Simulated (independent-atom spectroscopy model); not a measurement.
**Characterising AgTe4Au on paper**

What would one expect for AgTe4Au? Wanted: its thin-foil X-ray spectrum, its electron mean free paths, its core-loss edges and its X-ray refractive index.

Method: independent atoms, textbook formulas over atomic cross sections; no chemical shifts or fine structure; level and line energies, yields and scattering factors come from tables; computed with independent-atom spectroscopy model, version 2.

## Step 1: Composition and density

* formula: AgTe4Au
* density: 8.129 g/cm³ (from a deposited cell)
* molar mass: 815.23 g/mol
* atoms per volume: 36.0 per nm³

```
element  atoms (%)  mass (%)
     Ag       16.7      13.2
     Te       66.7      62.6
     Au       16.7      24.2
```

## Step 2: Thin-foil X-ray spectrum

Model: thin-foil X-ray emission: photons = atoms x relativistic binary-encounter-Bethe cross section (averaged denominator) with Coster-Kronig feeding x tabulated yield and branching; no absorption or detector response; main K, L (from Ca) and M (from Gd) lines over 0.5 percent, close pairs merged.

Settings:

```json
{
  "elements": ["Ag", "Te", "Au"],
  "counts": [1, 4, 1],
  "density": 8.129,
  "beam_energy": 200.0,
  "range_end": 20
}
```

Units: density in g/cm³, beam_energy in keV, range_end in keV.

## Step 3: How far electrons travel

Model: electron mean free paths: inelastic by TPP-2M with the stated gap parameter, elastic and transport from Dirac partial-wave cross sections of free atoms, attenuation length as the inelastic path times 1 - 0.738 albedo.

Settings:

```json
{
  "elements": ["Ag", "Te", "Au"],
  "counts": [1, 4, 1],
  "density": 8.129,
  "electron_energy": [100.0, 500.0, 532.0, 700.0, 3000.0, 4650.0, 5000.0, 8000.0],
  "valence_electrons": 46,
  "tpp_gap_parameter": 0.0
}
```

Units: density in g/cm³, electron_energy in eV, tpp_gap_parameter in eV.

## Step 4: Core-loss edges

Model: core-loss signal of a thin specimen = atoms x partial cross section (first Born, Dirac-Hartree-Slater continuum), each subshell from its own tabulated edge; single scattering, no white lines; K, p, d and f edges from 35 to 3200 eV, the lower partner alone where a pair is split widely.

Settings:

```json
{
  "elements": ["Ag", "Te", "Au"],
  "counts": [1, 4, 1],
  "density": 8.129,
  "beam_energy": 200,
  "collection_angle": 20,
  "window": 100
}
```

Units: density in g/cm³, beam_energy in keV, collection_angle in mrad, window in eV.

## Step 5: X-ray refractive index

Model: refractive index n = 1 - delta + i beta from Henke atomic scattering factors, independent atoms (rough under about 100 eV); 1/e length of the intensity, critical angle sqrt(2 delta) where beta is under 0.3 delta.

Settings:

```json
{
  "elements": ["Ag", "Te", "Au"],
  "counts": [1, 4, 1],
  "density": 8.129,
  "photon_energy": [71.8, 91.84, 183.3, 392.4, 853.0, 3910.0, 4510.8, 6930.3, 8040.0, 8047.8]
}
```

Units: density in g/cm³, photon_energy in eV.

Before running it: what results should come out? Wanted: strongest thin-foil line; free-electron plasmon energy; strongest loss edge.

The runs gave:

| quantity | value |
| --- | --- |
| strongest thin-foil line | Te Lα1+2, 3.768 keV |
| inelastic path at 700.0 eV | 1.45 nm |
| attenuation length there | 1.13 nm |
| free-electron plasmon energy | 19.5 eV |
| strongest loss edge | Te N45, 40.40 eV |
| δ, β at 8047.8 eV | 2.11e-05, 2.49e-06 |
| 1/e length at 8047.8 eV | 4.91 μm |
| critical angle there | 0.372° |

**Reading.** The strongest feature of the thin-foil spectrum is Te Lα1+2 at 3.768 keV. With 67 % of the atoms, Te carries 55 % of the listed signal. Ag Lβ3+4 and Te Lℓ lie only 110 eV apart and may overlap, as may others. Three attenuation lengths at 700.0 eV make 3.4 nm, the depth that gives 95 % of the signal at normal exit. Above that the inelastic path grows about as energy to the power 0.79. With the gap parameter at zero the paths are too short if the compound is an insulator. In the loss spectrum the strongest is Te N45 at 40.40 eV; Te gives 93 % of the summed signal with 67 % of the atoms. Te N45 and Au O23 lie only 17 eV apart and may overlap, as may others. Giant resonances, which reshape such edges, are outside the model. An edge falls between 3910 and 4511 eV, where β grows with energy instead of falling. These are estimates from free-atom data; close to edges a real sample differs.
